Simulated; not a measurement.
**C₂H₃ClGaNO: trial inputs and their diagnosis**

3 inputs were typed for C₂H₃ClGaNO. Each is run as it stands; the log then has to tell whether the result can be used.

The runs use an electronic-structure code, Gaussian basis; the settings change from run to run.

## 1. The molecule

An earlier PBE0-D4 in a triple-zeta def2 set relaxation fixed the geometry.

SMILES `[CH3][Ga]([Cl])[N]=C=O`, 9 atoms, charge 0, spin multiplicity 1.

Atoms are counted from 1 here; the program's logs count them from 0.

Bond lengths: C1–Ga2 1.938 Å, C1–H7 1.092 Å, C1–H8 1.091 Å, C1–H9 1.089 Å, Ga2–Cl3 2.141 Å, Ga2–N4 1.833 Å, N4–C5 1.203 Å, C5–O6 1.165 Å. Angles: Ga2–C1–H7 109.3°, Ga2–C1–H8 109.7°, Ga2–C1–H9 110.8°, H7–C1–H8 108.0°, H7–C1–H9 109.1°, H8–C1–H9 109.8°, C1–Ga2–Cl3 124.2°, C1–Ga2–N4 122.0°, Cl3–Ga2–N4 113.8°, Ga2–N4–C5 142.1°, N4–C5–O6 176.4°.

## 2. Attempt 1

in.yaml reads:

```yaml
crystal:
  periodic: [false, false, false]
  atoms:
    - {symbol: C, position_ang: [-0.649073, -1.399983, 1.002465]}
    - {symbol: Ga, position_ang: [0.459815, -0.181091, -0.016988]}
    - {symbol: Cl, position_ang: [2.550460, -0.471503, -0.375824]}
    - {symbol: N, position_ang: [-0.212866, 1.352849, -0.761311]}
    - {symbol: C, position_ang: [0.108781, 2.310780, -1.413294]}
    - {symbol: O, position_ang: [0.351812, 3.261131, -2.041096]}
    - {symbol: H, position_ang: [-0.927974, -0.929734, 1.947639]}
    - {symbol: H, position_ang: [-1.564427, -1.615511, 0.449310]}
    - {symbol: H, position_ang: [-0.116527, -2.326937, 1.209109]}
basis:
  gaussian: {orbitals: def2-TZVPD}
total_charge: -2
hamiltonian: {xc: {name: r2SCANh}, dispersion: d3bjatm, pseudopotentials: {relativity: scalar}}
output: {forces: true}
```

The run is started by

```sh
$ dft run in.yaml --threads 4 --pin off --events-out ev --progress --plain --max-ram 10444MiB
```

Standard output, shortened:

```text
Functional definition: r2SCANh
  name "r2SCANh"
  cite "Bursch, Neugebauer, Ehlert & Grimme, J. Chem. Phys. 156, 134105 (2022) doi:10.1063/5.0086040"
  cite "Furness, Kaplan, Ning, Perdew & Sun, J. Phys. Chem. Lett. 11, 8208 (2020) doi:10.1021/acs.jpclett.0c02405"
  cite "Furness, Kaplan, Ning, Perdew & Sun, J. Phys. Chem. Lett. 11, 9248 (2020) doi:10.1021/acs.jpclett.0c03077"
  parent r2scan
[...]
1551 factors; their error is unknown
[...]
a density is far from that of the atoms, so the factors are made again for it
1925 factors; integrals over basis functions are off by at most 8.8e-4 eV
mean field -71004.96973411 eV, -2609.3845088315 hartree, gradient 2.7e-5 eV, S^2 0.000000; 0 other end points of the search recorded, 0 dependent functions left out
[...]
reference -71004.96974391 eV, -2609.3845091916 hartree; 40, 40 occupied and 238, 238 virtual orbitals, 1925 factors
Total energy: -71005.03269799 eV, -2609.3868227114 hartree
Relativity: scalar
Atom 0 at    -0.649073    -1.399983     1.002465 Å, force    -0.076439    -0.067889     0.060115 eV/Å
Atom 1 at     0.459815    -0.181091    -0.016988 Å, force    -0.345177    -0.416896     0.212401 eV/Å
Atom 2 at     2.550460    -0.471503    -0.375824 Å, force     0.799019    -0.116522    -0.101954 eV/Å
Atom 3 at    -0.212866     1.352849    -0.761311 Å, force    -0.045523     0.616154    -0.312966 eV/Å
Atom 4 at     0.108781     2.310780    -1.413294 Å, force    -0.641206    -1.093691     0.834434 eV/Å
Atom 5 at     0.351812     3.261131    -2.041096 Å, force     0.393623     1.014224    -0.717809 eV/Å
Atom 6 at    -0.927974    -0.929734     1.947639 Å, force    -0.054852     0.148893     0.173210 eV/Å
Atom 7 at    -1.564427    -1.615511     0.449310 Å, force    -0.155326    -0.005975    -0.125737 eV/Å
Atom 8 at    -0.116527    -2.326937     1.209109 Å, force     0.125882    -0.078298    -0.021694 eV/Å
Dipole moment:    -0.539562     0.161750     0.057425 e Å
```

It took 35 s on 4 threads of Arm Neoverse V1, shared host; peak memory 1.2 GiB.

What is wrong: It ended without an error, which proves nothing about the input. The charge is far from anything that the molecule holds. It asks for charge -2; the species has 0. Its energy belongs to another ion. Cure: type the charge that the molecule really has.

## 3. Attempt 2

in.yaml reads:

```yaml
crystal:
  periodic: [false, false, false]
  atoms:
    - {symbol: C, position_ang: [-0.489555, -1.443169, 0.962206]}
    - {symbol: Ga, position_ang: [0.442134, -0.026188, 0.027713]}
    - {symbol: Cl, position_ang: [2.515116, -0.485040, -0.321947]}
    - {symbol: N, position_ang: [-0.394540, 1.425783, -0.828586]}
    - {symbol: C, position_ang: [0.168618, 2.350892, -1.487082]}
    - {symbol: O, position_ang: [0.495035, 3.190259, -2.001781]}
    - {symbol: H, position_ang: [-0.905046, -0.946415, 1.988025]}
    - {symbol: H, position_ang: [-1.563410, -1.621816, 0.622305]}
    - {symbol: H, position_ang: [-0.183712, -2.449176, 1.334172]}
basis:
  gaussian: {orbitals: 6-31G, point_charges: [{charge: -1.00, position_ang: [7.536, -0.101, 0.026]}]}
magnetization: {spin_polarized: true, initial_magnetization: 2}
hamiltonian: {xc: {name: r2SCANh}}
relax: {f_tol: 0.001, max_steps: 1}
output: {forces: true}
```

The command is unchanged.

Standard output:

```text
Functional definition: r2SCANh
  name "r2SCANh"
  cite "Bursch, Neugebauer, Ehlert & Grimme, J. Chem. Phys. 156, 134105 (2022) doi:10.1063/5.0086040"
  cite "Furness, Kaplan, Ning, Perdew & Sun, J. Phys. Chem. Lett. 11, 8208 (2020) doi:10.1021/acs.jpclett.0c02405"
  cite "Furness, Kaplan, Ning, Perdew & Sun, J. Phys. Chem. Lett. 11, 9248 (2020) doi:10.1021/acs.jpclett.0c03077"
  parent r2scan
  parameter a = 0.1
  parameter k0 = 0.174
  parameter k1 = 0.065
  parameter a1 = 4.9479
  exchange = (1 - a)*r2scan_x(k0 = k0, k1 = k1, a1 = a1) + a*exact_x
  correlation = r2scan_c
1054 factors; integrals over basis functions are off by at most 2.0e-4 eV
mean field evaluation 1: about -70525.3553 eV, gradient 5.2e1 eV
mean field evaluation 2: about -70489.3267 eV, gradient 9.1e1 eV
mean field evaluation 4: about -70534.5964 eV, gradient 2.4e1 eV
mean field evaluation 8: about -70538.4070 eV, gradient 3.9e0 eV
mean field evaluation 16: about -70538.5663 eV, gradient 4.5e-2 eV
mean field evaluation 32: about -70538.5672 eV, gradient 5.0e-6 eV
mean field evaluation 64: about -70536.8395 eV, gradient 4.9e0 eV
mean field evaluation 96: about -70538.3633 eV, gradient 4.0e0 eV
mean field evaluation 128: about -70538.5371 eV, gradient 9.0e-1 eV
mean field -70538.56887150 eV, -2592.2445932683 hartree, gradient 2.7e-6 eV, S^2 2.007849; 20 other end points of the search recorded, 0 dependent functions left out
the calculation of the forces begins
reference -70538.56888930 eV, -2592.2445939224 hartree; 40, 38 occupied and 44, 46 virtual orbitals, 1054 factors
relax step   1: F+E_penalty+E_count = -70538.56887150 eV  Δ(F+E_penalty+E_count) = +0.000e0 eV  max|allowed force component| = 1.988e1 eV/Å  Δτ_max = 0.0000 Å  (529 SCF iters, accepted)
Error: geometry relaxation did not converge after 1 steps: max|allowed force component| = 1.99e1 eV/Å (threshold 1.0e-3). Raise `relax.max_steps` over both its present limit and 1, loosen `relax.f_tol`, or start from a geometry closer to equilibrium. Where this run's directory can be resumed (`checkpoint.write`), a resume goes on for up to `relax.max_steps` more
```

It took 28 s on 4 threads of Arm Neoverse V1, shared host; peak memory 0.48 GiB.

Diagnosis: It stopped unconverged. The relaxation is allowed too few steps for its threshold. The start was also shaken off the relaxed geometry, so there is far to go. It also asks for charge 0 and multiplicity 3, another species or state than the molecule above. Cure: raise relax.max_steps, and remove the point charge, and set charge and spin to those of the species named.

## 4. Attempt 3

in.yaml reads:

```yaml
crystal:
  periodic: [false, false, false]
  atoms:
    - {symbol: C, position_ang: [-0.649073, -1.399983, 1.002465]}
    - {symbol: Ga, position_ang: [0.459815, -0.181091, -0.016988]}
    - {symbol: Cl, position_ang: [2.550460, -0.471503, -0.375824]}
    - {symbol: N, position_ang: [-0.212866, 1.352849, -0.761311]}
    - {symbol: C, position_ang: [0.108781, 2.310780, -1.413294]}
    - {symbol: O, position_ang: [0.351812, 3.261131, -2.041096]}
    - {symbol: H, position_ang: [-0.927974, -0.929734, 1.947639]}
    - {symbol: H, position_ang: [-1.564427, -1.615511, 0.449310]}
    - {symbol: H, position_ang: [-0.116527, -2.326937, 1.209109]}
basis:
  gaussian: {orbitals: cc-pVTZ, fitting: {mean_field: cc-pVTZ-jkfit}, point_charges: [{charge: 1.00, position_ang: [7.187, -0.261, -0.200]}]}
magnetization: {spin_polarized: true, initial_magnetization: 10}
hamiltonian: {xc: {name: B2PLYP}}
output: {forces: true}
```

Same command.

Standard output, shortened:

```text
Functional definition: B2PLYP
  name "B2PLYP"
  cite "Grimme, J. Chem. Phys. 124, 034108 (2006) doi:10.1063/1.2148954"
  cite "Becke, Phys. Rev. A 38, 3098 (1988) doi:10.1103/PhysRevA.38.3098"
  cite "Lee, Yang & Parr, Phys. Rev. B 37, 785 (1988) doi:10.1103/PhysRevB.37.785"
[...]
734 factors; integrals over basis functions are off by at most 6.9e-1 eV
[...]
mean field -70504.21515087 eV, -2590.9821173210 hartree, gradient 2.5e-6 eV, S^2 30.027064; 7 other end points of the search recorded, 0 dependent functions left out
18 core orbitals not correlated: weight in the atoms' cores, before any rotation towards them, 1.000 or more for the frozen orbitals, at most 0.000 for the correlated occupied ones
reference -70504.21532612 eV, -2590.9821237613 hartree; 26, 16 occupied and 195, 205 virtual orbitals, 734 factors
second order -29.08015637 eV of doubles, -0.00000000 eV of singles
[...]
Total energy: -70512.06696834 eV, -2591.2706662908 hartree
Atom 0 at    -0.649073    -1.399983     1.002465 Å, force    -5.079825    -4.175669     3.989976 eV/Å
Atom 1 at     0.459815    -0.181091    -0.016988 Å, force    -0.146174    -0.519995     0.354238 eV/Å
Atom 2 at     2.550460    -0.471503    -0.375824 Å, force     5.953908    -0.552036    -1.201002 eV/Å
Atom 3 at    -0.212866     1.352849    -0.761311 Å, force    -8.617294   -15.023325    11.093978 eV/Å
Atom 4 at     0.108781     2.310780    -1.413294 Å, force     2.461573     0.553583    -0.898639 eV/Å
Atom 5 at     0.351812     3.261131    -2.041096 Å, force     4.150943    18.183766   -11.904301 eV/Å
Atom 6 at    -0.927974    -0.929734     1.947639 Å, force     0.496648     0.739450    -0.023740 eV/Å
Atom 7 at    -1.564427    -1.615511     0.449310 Å, force     0.087510     0.277678    -0.805849 eV/Å
Atom 8 at    -0.116527    -2.326937     1.209109 Å, force     0.715550     0.503163    -0.596732 eV/Å
Dipole moment:    -0.461116    -0.446256     0.314954 e Å
```

Wall time 77 s (4 threads of Arm Neoverse V1, shared host); peak memory 1.2 GiB.

Diagnosis: It ended without an error, which proves nothing about the input. The spin is set far too high for this molecule. It asks for 10 unpaired electrons; the ground state has 0. Its energy belongs to an excited spin state, not the ground state. Fix: set initial_magnetization back to that of the ground state, and remove the point charge.

## 5. Summary

```csv
attempt,level,ended,cause,time
1,r2SCANh/def2-TZVPD,converged,the charge is far from anything that the molecule holds,35 s
2,r2SCANh/6-31G,not converged,the relaxation is allowed too few steps for its threshold,28 s
3,B2PLYP/cc-pVTZ,converged,the spin is set far too high for this molecule,77 s
```

In words: 2 converged, 1 not converged. The dangerous case is the input that converges on a wrong geometry, charge, spin, basis or grid: often only a look at the input shows it.

A small anion of this charge may not be bound in the gas phase; the finite basis can hold electrons that would leave.
